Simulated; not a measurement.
# CH3AlFNS: a spread of methods and bases

Aim: run CH3AlFNS under a spread of inputs, and see what each costs and gives.

The runs use an electronic-structure code, Gaussian basis; the settings change from run to run.

## (1) The molecule

The structure was relaxed beforehand with PBE0-D4 in a triple-zeta def2 set.

SMILES `F[C]1(S)[NH][AlH]1`, 8 atoms, charge 0, spin multiplicity 1.

Atoms are counted from 1 here; the program's logs count them from 0.

Bond lengths: F1–C2 1.391 Å, C2–S3 1.805 Å, C2–N4 1.435 Å, C2–Al5 1.926 Å, S3–H6 1.343 Å, N4–Al5 1.744 Å, N4–H7 1.011 Å, Al5–H8 1.569 Å. Angles: F1–C2–S3 108.3°, F1–C2–N4 113.5°, F1–C2–Al5 122.2°, S3–C2–N4 112.6°, S3–C2–Al5 127.7°, N4–C2–Al5 60.4°, C2–S3–H6 96.6°, C2–N4–Al5 73.9°, C2–N4–H7 120.8°, Al5–N4–H7 164.9°, C2–Al5–N4 45.7°, C2–Al5–H8 169.9°, N4–Al5–H8 144.4°.

## (2) RPBE/STO-3G

Options: atoms shaken by 0.03 Å.

Contents of in.yaml:

```yaml
crystal:
  periodic: [false, false, false]
  atoms:
    - {symbol: F, position_ang: [-1.140212, 0.830244, 1.085662]}
    - {symbol: C, position_ang: [-0.084052, 0.251625, 0.305309]}
    - {symbol: S, position_ang: [1.456723, 0.991666, 0.748314]}
    - {symbol: N, position_ang: [-0.326524, 0.251751, -1.044547]}
    - {symbol: Al, position_ang: [-0.343364, -1.426031, -0.575940]}
    - {symbol: H, position_ang: [1.381985, 0.874397, 2.040504]}
    - {symbol: H, position_ang: [-0.305167, 1.098635, -1.569092]}
    - {symbol: H, position_ang: [-0.565189, -2.873874, -0.999946]}
basis:
  gaussian: {orbitals: STO-3G}
hamiltonian: {xc: {name: RPBE}}
```

Started as:

```console
> dft run in.yaml --threads 2 --pin off --events-out ev --progress --plain --max-ram 4352MiB
```

The log of the run:

```text
Functional definition: RPBE
  name "RPBE"
  cite "Hammer, Hansen & Nørskov, Phys. Rev. B 59, 7413 (1999) doi:10.1103/PhysRevB.59.7413"
  cite "Perdew, Burke & Ernzerhof, Phys. Rev. Lett. 77, 3865 (1996) doi:10.1103/PhysRevLett.77.3865"
  parameter kappa = 0.804
  parameter beta = 0.06672455060314922
  exchange = rpbe_x(kappa = kappa, mu = beta*pi^2/3)
  correlation = pbe_c(beta = beta)
449 factors; integrals over basis functions are off by at most 7.2e-5 eV
mean field evaluation 1: about -22446.3452 eV, gradient 3.2e1 eV
mean field evaluation 2: about -22414.4999 eV, gradient 1.0e2 eV
mean field evaluation 4: about -22449.8449 eV, gradient 6.1e0 eV
mean field evaluation 8: about -22449.9192 eV, gradient 1.2e-1 eV
mean field evaluation 16: about -22449.9193 eV, gradient 1.1e-5 eV
mean field -22449.91925351 eV, -825.0193154647 hartree, gradient 1.1e-5 eV, S^2 0.000000; 0 other end points of the search recorded, 0 dependent functions left out
reference -22449.91927376 eV, -825.0193162088 hartree; 27, 27 occupied and 9, 9 virtual orbitals, 449 factors
Total energy: -22449.91927376 eV, -825.0193162088 hartree
```

Run time: 0.66 s. Hardware: 2 threads of Arm Neoverse V1, shared host.

## (3) B3LYP5/ANO-RCC-VTZP

Options: multiplicity 3, high accuracy.

Contents of in.yaml:

```yaml
crystal:
  periodic: [false, false, false]
  atoms:
    - {symbol: F, position_ang: [-1.104719, 0.864431, 1.054134]}
    - {symbol: C, position_ang: [-0.092107, 0.238393, 0.333748]}
    - {symbol: S, position_ang: [1.476561, 1.017065, 0.769566]}
    - {symbol: N, position_ang: [-0.325463, 0.220562, -1.081886]}
    - {symbol: Al, position_ang: [-0.361610, -1.443929, -0.564186]}
    - {symbol: H, position_ang: [1.342586, 0.898403, 2.100125]}
    - {symbol: H, position_ang: [-0.294223, 1.073925, -1.622927]}
    - {symbol: H, position_ang: [-0.548725, -2.925850, -1.044374]}
basis:
  gaussian: {orbitals: ANO-RCC-VTZP}
magnetization: {spin_polarized: true, initial_magnetization: 2}
hamiltonian: {xc: {name: B3LYP5}}
accuracy: high
```

The command is unchanged.

The log of the run (excerpt; [...] marks lines left out):

```text
Functional definition: B3LYP5
  name "B3LYP5"
  cite "Stephens, Devlin, Chabalowski & Frisch, J. Phys. Chem. 98, 11623 (1994) doi:10.1021/j100096a001"
  cite "Becke, Phys. Rev. A 38, 3098 (1988) doi:10.1103/PhysRevA.38.3098"
  cite "Lee, Yang & Parr, Phys. Rev. B 37, 785 (1988) doi:10.1103/PhysRevB.37.785"
  cite "Vosko, Wilk & Nusair, Can. J. Phys. 58, 1200 (1980) doi:10.1139/p80-159"
[...]
3795 factors; integrals over basis functions are off by at most 3.6e-9 eV
[...]
mean field -22764.39184885 eV, -836.5759701861 hartree, gradient 4.8e-8 eV, S^2 2.007325; 5 other end points of the search recorded, 0 dependent functions left out
reference -22764.39189119 eV, -836.5759717423 hartree; 28, 26 occupied and 172, 174 virtual orbitals, 3795 factors
Total energy: -22764.39189119 eV, -836.5759717423 hartree
Relativity: scalar
```

It took 2.6 min on 2 threads of Arm Neoverse V1, shared host; peak memory 1.6 GiB.

⟨S²⟩ 2.007.

## (4) HSE06/def2-SVP

Options: atoms shaken by 0.03 Å, D3(BJ) dispersion, high accuracy.

Contents of in.yaml:

```yaml
crystal:
  periodic: [false, false, false]
  atoms:
    - {symbol: F, position_ang: [-1.123343, 0.822001, 1.024440]}
    - {symbol: C, position_ang: [-0.126512, 0.256724, 0.323093]}
    - {symbol: S, position_ang: [1.470425, 1.055795, 0.758335]}
    - {symbol: N, position_ang: [-0.298531, 0.214522, -1.085042]}
    - {symbol: Al, position_ang: [-0.381534, -1.494434, -0.548618]}
    - {symbol: H, position_ang: [1.342991, 0.898438, 2.140885]}
    - {symbol: H, position_ang: [-0.295450, 1.049467, -1.595141]}
    - {symbol: H, position_ang: [-0.540317, -2.954958, -1.059139]}
basis:
  gaussian: {orbitals: def2-SVP}
hamiltonian: {xc: {name: HSE06}, dispersion: d3bj}
accuracy: high
```

Launched as before.

The log of the run (excerpt; [...] marks lines left out):

```text
Functional definition: HSE06
  name "HSE06"
  cite "Heyd, Scuseria & Ernzerhof, J. Chem. Phys. 118, 8207 (2003) doi:10.1063/1.1564060"
  cite "Krukau, Vydrov, Izmaylov & Scuseria, J. Chem. Phys. 125, 224106 (2006) doi:10.1063/1.2404663"
  cite "Heyd & Scuseria, J. Chem. Phys. 120, 7274 (2004) doi:10.1063/1.1668634"
  cite "Ernzerhof & Perdew, J. Chem. Phys. 109, 3313 (1998) doi:10.1063/1.476928"
  cite "Perdew, Burke & Ernzerhof, Phys. Rev. Lett. 77, 3865 (1996) doi:10.1103/PhysRevLett.77.3865"
  parent pbe
[...]
  # The whole range is PBE's own exchange, as in plane waves. The composition of these papers is wPBEh.
[...]
2036 factors; integrals over basis functions are off by at most 4.0e-9 eV
102 factors; integrals over basis functions are off by at most 2.0e-9 eV
[...]
mean field -22701.08082546 eV, -834.2493329905 hartree, gradient 5.6e-8 eV, S^2 0.000000; 0 other end points of the search recorded, 0 dependent functions left out
reference -22701.08082899 eV, -834.2493331201 hartree; 27, 27 occupied and 66, 66 virtual orbitals, 2036 factors
Total energy: -22701.20797553 eV, -834.2540056695 hartree
```

Wall time 5.5 s (2 threads of Arm Neoverse V1, shared host); peak memory 0.35 GiB.

## (5) r2SCAN0/cc-pVDZ

Set apart from the defaults: finite nuclei, D3(BJ) dispersion, the search for lower states set to full.

Contents of in.yaml:

```yaml
crystal:
  periodic: [false, false, false]
  atoms:
    - {symbol: F, position_ang: [-1.104719, 0.864431, 1.054134]}
    - {symbol: C, position_ang: [-0.092107, 0.238393, 0.333748]}
    - {symbol: S, position_ang: [1.476561, 1.017065, 0.769566]}
    - {symbol: N, position_ang: [-0.325463, 0.220562, -1.081886]}
    - {symbol: Al, position_ang: [-0.361610, -1.443929, -0.564186]}
    - {symbol: H, position_ang: [1.342586, 0.898403, 2.100125]}
    - {symbol: H, position_ang: [-0.294223, 1.073925, -1.622927]}
    - {symbol: H, position_ang: [-0.548725, -2.925850, -1.044374]}
basis:
  gaussian: {orbitals: cc-pVDZ, nuclear_model: gaussian}
hamiltonian: {xc: {name: r2SCAN0}, dispersion: d3bj}
scf: {lower_state_search: full}
output: {forces: true}
```

Launched as before.

The log of the run (excerpt; [...] marks lines left out):

```text
Warning: the engine holds no damping parameters fitted to this dispersion correction and functional, so the run takes those fitted to r2scan0 beside the three-body term, which d3bj leaves out (hamiltonian.dispersion, under Limitations)
Functional definition: r2SCAN0
  name "r2SCAN0"
  cite "Bursch, Neugebauer, Ehlert & Grimme, J. Chem. Phys. 156, 134105 (2022) doi:10.1063/5.0086040"
  cite "Furness, Kaplan, Ning, Perdew & Sun, J. Phys. Chem. Lett. 11, 8208 (2020) doi:10.1021/acs.jpclett.0c02405"
  cite "Furness, Kaplan, Ning, Perdew & Sun, J. Phys. Chem. Lett. 11, 9248 (2020) doi:10.1021/acs.jpclett.0c03077"
  parent r2scan
[...]
904 factors; integrals over basis functions are off by at most 8.2e-4 eV
[...]
mean field -22718.87083207 eV, -834.9031036748 hartree, gradient 2.4e-5 eV, S^2 0.000000; 0 other end points of the search recorded, 0 dependent functions left out
[...]
reference -22718.87084170 eV, -834.9031040285 hartree; 27, 27 occupied and 66, 66 virtual orbitals, 904 factors
Total energy: -22718.92810052 eV, -834.9052082517 hartree
Atom 0 at    -1.104719     0.864431     1.054134 Å, force     0.030011    -0.005330    -0.023152 eV/Å
Atom 1 at    -0.092107     0.238393     0.333748 Å, force    -0.239746    -0.000699    -0.006792 eV/Å
Atom 2 at     1.476561     1.017065     0.769566 Å, force     0.277155     0.146148    -0.126897 eV/Å
Atom 3 at    -0.325463     0.220562    -1.081886 Å, force     0.031630     0.343360    -0.058653 eV/Å
Atom 4 at    -0.361610    -1.443929    -0.564186 Å, force    -0.059149    -0.630843     0.099756 eV/Å
Atom 5 at     1.342586     0.898403     2.100125 Å, force    -0.041652    -0.008619     0.175751 eV/Å
Atom 6 at    -0.294223     1.073925    -1.622927 Å, force    -0.005572     0.146448    -0.050126 eV/Å
Atom 7 at    -0.548725    -2.925850    -1.044374 Å, force     0.007323     0.009536    -0.009888 eV/Å
Dipole moment:    -0.032182    -0.515293    -0.208316 e Å
```

Run time: 4.9 s. Hardware: 2 threads of Arm Neoverse V1, shared host.

Largest force 0.641 eV/Å, dipole 2.67 D.

## (6) B3LYP5/def2-SVPD

in.yaml, as its differences from that of step 5:

```diff
@@ -12,5 +12,4 @@
 basis:
-  gaussian: {orbitals: cc-pVDZ, nuclear_model: gaussian}
-hamiltonian: {xc: {name: r2SCAN0}, dispersion: d3bj}
-scf: {lower_state_search: full}
+  gaussian: {orbitals: def2-SVPD}
+hamiltonian: {xc: {name: B3LYP5}}
 output: {forces: true}
```

Same command.

The log of the run (excerpt; [...] marks lines left out):

```text
Functional definition: B3LYP5
  name "B3LYP5"
  cite "Stephens, Devlin, Chabalowski & Frisch, J. Phys. Chem. 98, 11623 (1994) doi:10.1021/j100096a001"
  cite "Becke, Phys. Rev. A 38, 3098 (1988) doi:10.1103/PhysRevA.38.3098"
  cite "Lee, Yang & Parr, Phys. Rev. B 37, 785 (1988) doi:10.1103/PhysRevB.37.785"
  cite "Vosko, Wilk & Nusair, Can. J. Phys. 58, 1200 (1980) doi:10.1139/p80-159"
[...]
1234 factors; their error is unknown
[...]
mean field -22710.31480560 eV, -834.5886755017 hartree, gradient 2.3e-5 eV, S^2 0.000000; 0 other end points of the search recorded, 0 dependent functions left out
[...]
reference -22710.31509348 eV, -834.5886860809 hartree; 27, 27 occupied and 111, 111 virtual orbitals, 1234 factors
Total energy: -22710.31509348 eV, -834.5886860809 hartree
Atom 0 at    -1.104719     0.864431     1.054134 Å, force    -0.381730     0.216686     0.266332 eV/Å
Atom 1 at    -0.092107     0.238393     0.333748 Å, force     0.041023    -0.209505    -0.124826 eV/Å
Atom 2 at     1.476561     1.017065     0.769566 Å, force     0.459536     0.240692    -0.079190 eV/Å
Atom 3 at    -0.325463     0.220562    -1.081886 Å, force    -0.039022     0.284098    -0.190302 eV/Å
Atom 4 at    -0.361610    -1.443929    -0.564186 Å, force    -0.085409    -0.787132    -0.001057 eV/Å
Atom 5 at     1.342586     0.898403     2.100125 Å, force     0.016034    -0.005959     0.300711 eV/Å
Atom 6 at    -0.294223     1.073925    -1.622927 Å, force    -0.019896     0.200567    -0.193191 eV/Å
Atom 7 at    -0.548725    -2.925850    -1.044374 Å, force     0.009462     0.060553     0.021524 eV/Å
Dipole moment:    -0.023008    -0.575834    -0.250310 e Å
```

Wall time 4.8 s (2 threads of Arm Neoverse V1, shared host); peak memory 0.34 GiB.

Largest force 0.792 eV/Å, dipole 3.02 D.

[end of part 1 of 2]
